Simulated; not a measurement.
**C₃H₉AlO₂: inputs that go wrong**

3 inputs were typed for C₃H₉AlO₂. Each is run as it stands; the log then has to tell whether the result can be used.

The runs use an electronic-structure code, Gaussian basis; the settings change from run to run.

**1. The relaxed structure**

An earlier PBE0-D4 in a triple-zeta def2 set relaxation fixed the geometry.

SMILES `C[CH](C)[Al]([OH])[OH]`, 15 atoms, charge 0, spin multiplicity 1.

Atoms are counted from 1 here; the program's logs count them from 0.

Bond lengths: C1–C2 1.530 Å, C1–H7 1.094 Å, C1–H8 1.094 Å, C1–H9 1.097 Å, C2–C3 1.531 Å, C2–Al4 1.955 Å, C2–H10 1.097 Å, C3–H11 1.094 Å, C3–H12 1.097 Å, C3–H13 1.094 Å, Al4–O5 1.699 Å, Al4–O6 1.699 Å, O5–H14 0.955 Å, O6–H15 0.954 Å. Angles: C2–C1–H7 111.5°, C2–C1–H8 112.5°, C2–C1–H9 110.9°, H7–C1–H8 107.3°, H7–C1–H9 107.2°, H8–C1–H9 107.2°, C1–C2–C3 110.4°, C1–C2–Al4 112.0°, C1–C2–H10 108.4°, C3–C2–Al4 111.2°, C3–C2–H10 108.1°, Al4–C2–H10 106.5°, C2–C3–H11 111.5°, C2–C3–H12 110.9°, C2–C3–H13 112.5°, H11–C3–H12 106.9°, H11–C3–H13 107.5°, H12–C3–H13 107.2° and more.

**2. Input 1**

in.yaml reads:

```yaml
crystal:
  periodic: [false, false, false]
  atoms:
    - {symbol: C, position_ang: [-0.769708, -0.396348, 1.309607]}
    - {symbol: C, position_ang: [-0.145712, -0.623820, 0.230859]}
    - {symbol: C, position_ang: [1.392898, -0.910554, 0.469492]}
    - {symbol: Al, position_ang: [-0.452375, 0.690804, -1.114577]}
    - {symbol: O, position_ang: [-0.877030, 0.107789, -2.580968]}
    - {symbol: O, position_ang: [-0.095316, 2.189019, -0.730641]}
    - {symbol: H, position_ang: [-0.531425, 0.646966, 2.021196]}
    - {symbol: H, position_ang: [-1.771529, -0.342256, 1.305044]}
    - {symbol: H, position_ang: [-0.541259, -1.223349, 2.102502]}
    - {symbol: H, position_ang: [-0.403062, -1.691577, -0.244859]}
    - {symbol: H, position_ang: [1.963705, 0.050622, 0.982354]}
    - {symbol: H, position_ang: [1.585831, -1.521093, 1.371744]}
    - {symbol: H, position_ang: [2.053769, -1.196448, -0.529614]}
    - {symbol: H, position_ang: [-1.089957, 0.681908, -3.385816]}
    - {symbol: H, position_ang: [-0.243702, 3.015500, -1.337499]}
basis:
  gaussian: {orbitals: "6-31G*"}
total_charge: 1
magnetization: {spin_polarized: true, initial_magnetization: 2}
hamiltonian: {xc: {name: BHLYP}}
output: {forces: true}
```

The run is started by

```sh
$ dft run in.yaml --threads 4 --pin off --events-out ev --progress --plain --max-ram 11315MiB
```

The program printed:

```text
Error: a molecule whose nuclei and cores have a total charge of 56 cannot have a net charge of 1 together with 2 unpaired electrons
```

Wall time 0.05 s (4 threads of Intel Xeon 6975P-C, shared host).

Diagnosis: The program refused the input. The number of unpaired electrons doesn't fit the electron count. Its coordinates are also moved off the relaxed structure (shortest distance 1.00 Å, against 0.95 Å), and have to be restored too. To mend it, make charge and initial_magnetization agree: an even electron count takes an even number of unpaired electrons.

**3. Input 2**

in.yaml reads:

```yaml
crystal:
  periodic: [false, false, false]
  atoms:
    - {symbol: C, position_ang: [-0.818057, -0.326918, 1.542970]}
    - {symbol: C, position_ang: [-0.027952, -0.657524, 0.203054]}
    - {symbol: C, position_ang: [1.401294, -0.827466, 0.469754]}
    - {symbol: Al, position_ang: [-0.421685, 0.698539, -1.157596]}
    - {symbol: O, position_ang: [-0.895710, 0.151704, -2.669877]}
    - {symbol: O, position_ang: [-0.134602, 2.269747, -0.721059]}
    - {symbol: H, position_ang: [-0.470346, 0.575566, 1.940363]}
    - {symbol: H, position_ang: [-1.903643, -0.430134, 1.452090]}
    - {symbol: H, position_ang: [-0.491513, -1.140444, 2.296161]}
    - {symbol: H, position_ang: [-0.395304, -1.651185, -0.212235]}
    - {symbol: H, position_ang: [1.936910, 0.126187, 0.851503]}
    - {symbol: H, position_ang: [1.673294, -1.587079, 1.239805]}
    - {symbol: H, position_ang: [2.006960, -1.027719, -0.427926]}
    - {symbol: H, position_ang: [-1.095074, 0.785129, -3.395202]}
    - {symbol: H, position_ang: [-0.347218, 3.009832, -1.289465]}
basis:
  gaussian: {orbitals: ANO-RCC-VTZP}
magnetization: {spin_polarized: true, initial_magnetization: 6}
hamiltonian: {xc: {name: r2SCANh}, dispersion: d3bj}
```

Launched as before.

The program printed:

```text
Warning: the engine holds no damping parameters fitted to this dispersion correction and functional, so the run takes those fitted to r2scanh beside the three-body term, which d3bj leaves out (hamiltonian.dispersion, under Limitations)
Functional definition: r2SCANh
  name "r2SCANh"
  cite "Bursch, Neugebauer, Ehlert & Grimme, J. Chem. Phys. 156, 134105 (2022) doi:10.1063/5.0086040"
  cite "Furness, Kaplan, Ning, Perdew & Sun, J. Phys. Chem. Lett. 11, 8208 (2020) doi:10.1021/acs.jpclett.0c02405"
  cite "Furness, Kaplan, Ning, Perdew & Sun, J. Phys. Chem. Lett. 11, 9248 (2020) doi:10.1021/acs.jpclett.0c03077"
  parent r2scan
  parameter a = 0.1
  parameter k0 = 0.174
  parameter k1 = 0.065
  parameter a1 = 4.9479
  exchange = (1 - a)*r2scan_x(k0 = k0, k1 = k1, a1 = a1) + a*exact_x
  correlation = r2scan_c
1955 factors; their error is unknown
mean field evaluation 1: about -13929.0245 eV, gradient 5.7e1 eV
mean field evaluation 2: about -13826.8824 eV, gradient 1.3e2 eV
mean field evaluation 4: about -13919.6801 eV, gradient 5.7e1 eV
mean field evaluation 8: about -13947.4394 eV, gradient 2.6e0 eV
mean field evaluation 16: about -13947.5669 eV, gradient 7.9e-2 eV
mean field evaluation 32: about -13947.5266 eV, gradient 8.8e-5 eV
mean field evaluation 64: about -13947.5161 eV, gradient 1.7e0 eV
mean field -13947.52661980 eV, -512.5621493046 hartree, gradient 1.9e-5 eV, S^2 12.013260; 10 other end points of the search recorded, 0 dependent functions left out
reference -13947.52667046 eV, -512.5621511664 hartree; 31, 25 occupied and 279, 285 virtual orbitals, 1955 factors
Total energy: -13947.61967069 eV, -512.5655688616 hartree
Relativity: scalar
```

Run time: 69 s. Hardware: 4 threads of Intel Xeon 6975P-C, shared host; peak memory 2.4 GiB.

Diagnosis: The run converged, but a converged run isn't a right one. The spin is set far too high for this molecule. Its coordinates are also moved off the relaxed structure (shortest distance 0.96 Å, against 0.95 Å), and have to be restored too. It asks for 6 unpaired electrons; the ground state has 0. Its energy belongs to an excited spin state, not the ground state. Fix: set initial_magnetization back to that of the ground state.

**4. Input 3**

in.yaml reads:

```yaml
crystal:
  periodic: [false, false, false]
  atoms:
    - {symbol: C, position_ang: [-0.769179, -0.406138, 1.527328]}
    - {symbol: C, position_ang: [-0.033358, -0.681634, 0.214985]}
    - {symbol: C, position_ang: [1.472746, -0.804487, 0.463174]}
    - {symbol: Al, position_ang: [-0.419675, 0.673111, -1.140312]}
    - {symbol: O, position_ang: [-0.945800, 0.194234, -2.682652]}
    - {symbol: O, position_ang: [-0.192516, 2.302216, -0.715840]}
    - {symbol: H, position_ang: [-0.487682, 0.563627, 1.948254]}
    - {symbol: H, position_ang: [-1.856299, -0.405513, 1.405335]}
    - {symbol: H, position_ang: [-0.527044, -1.167732, 2.278960]}
    - {symbol: H, position_ang: [-0.390438, -1.637054, -0.189369]}
    - {symbol: H, position_ang: [1.896272, 0.133941, 0.834432]}
    - {symbol: H, position_ang: [1.682840, -1.571289, 1.219088]}
    - {symbol: H, position_ang: [2.025168, -1.080902, -0.439835]}
    - {symbol: H, position_ang: [-1.144289, 0.782714, -3.407765]}
    - {symbol: H, position_ang: [-0.332546, 3.054406, -1.286382]}
basis:
  gaussian: {orbitals: def2-SVPD, final_grid: {core_spheres: 20, valence_spheres: 16, degree: 47}}
magnetization: {spin_polarized: true, initial_magnetization: 8}
hamiltonian: {xc: {name: B2GP-PLYP}}
```

The command is unchanged.

The program printed:

```text
Functional definition: B2GP-PLYP
  name "B2GP-PLYP"
  cite "Karton, Tarnopolsky, Lamère, Schatz & Martin, J. Phys. Chem. A 112, 12868 (2008) doi:10.1021/jp801805p"
  cite "Becke, Phys. Rev. A 38, 3098 (1988) doi:10.1103/PhysRevA.38.3098"
  cite "Lee, Yang & Parr, Phys. Rev. B 37, 785 (1988) doi:10.1103/PhysRevB.37.785"
  parameter a = 0.65
  parameter c = 0.36
  exchange = (1 - a)*b88_x + a*exact_x
  correlation = (1 - c)*lyp_c + c*(mp2_os + mp2_ss)
1971 factors; integrals over basis functions are off by at most 1.0e-3 eV
mean field evaluation 1: about -13879.9566 eV, gradient 3.4e1 eV
mean field evaluation 2: about -13879.9941 eV, gradient 3.4e1 eV
mean field evaluation 4: about -13891.4771 eV, gradient 1.2e1 eV
mean field evaluation 8: about -13892.7160 eV, gradient 9.0e-1 eV
mean field evaluation 16: about -13892.8955 eV, gradient 2.4e-1 eV
mean field evaluation 32: about -13892.9106 eV, gradient 9.3e-3 eV
mean field evaluation 64: about -13892.9107 eV, gradient 2.9e-5 eV
mean field evaluation 96: about -13892.8056 eV, gradient 9.0e-1 eV
mean field evaluation 128: about -13875.4527 eV, gradient 3.7e1 eV
mean field evaluation 160: about -13890.9453 eV, gradient 3.4e0 eV
mean field -13892.91066277 eV, -510.5550499036 hartree, gradient 6.2e-7 eV, S^2 20.023596; 8 other end points of the search recorded, 0 dependent functions left out
10 core orbitals not correlated: weight in the atoms' cores, before any rotation towards them, 1.000 or more for the frozen orbitals, at most 0.000 for the correlated occupied ones
reference -13892.91080932 eV, -510.5550552892 hartree; 22, 14 occupied and 170, 178 virtual orbitals, 1971 factors
second order -25.22891578 eV of doubles, -0.00000000 eV of singles
Total energy: -13901.99321900 eV, -510.8888276887 hartree
```

Wall time 51 s (4 threads of Intel Xeon 6975P-C, shared host); peak memory 1.3 GiB.

What is wrong: The run converged, but a converged run isn't a right one. The spin is set far too high for this molecule. It asks for 8 unpaired electrons; the ground state has 0. Its energy belongs to an excited spin state, not the ground state. Fix: set initial_magnetization back to that of the ground state.

**5. How the tries ended**

```csv
input,level,ended,cause,time
1,BHLYP/6-31G*,refused,the number of unpaired electrons doesn't fit the electron count,0.05 s
2,r2SCANh/ANO-RCC-VTZP,converged,the spin is set far too high for this molecule,69 s
3,B2GP-PLYP/def2-SVPD,converged,the spin is set far too high for this molecule,51 s
```

**Reading.** 1 refused, 2 converged. A refusal costs next to no computing time. The dangerous case is the input that converges on a wrong geometry, charge, spin, basis or grid: often only a look at the input shows it.
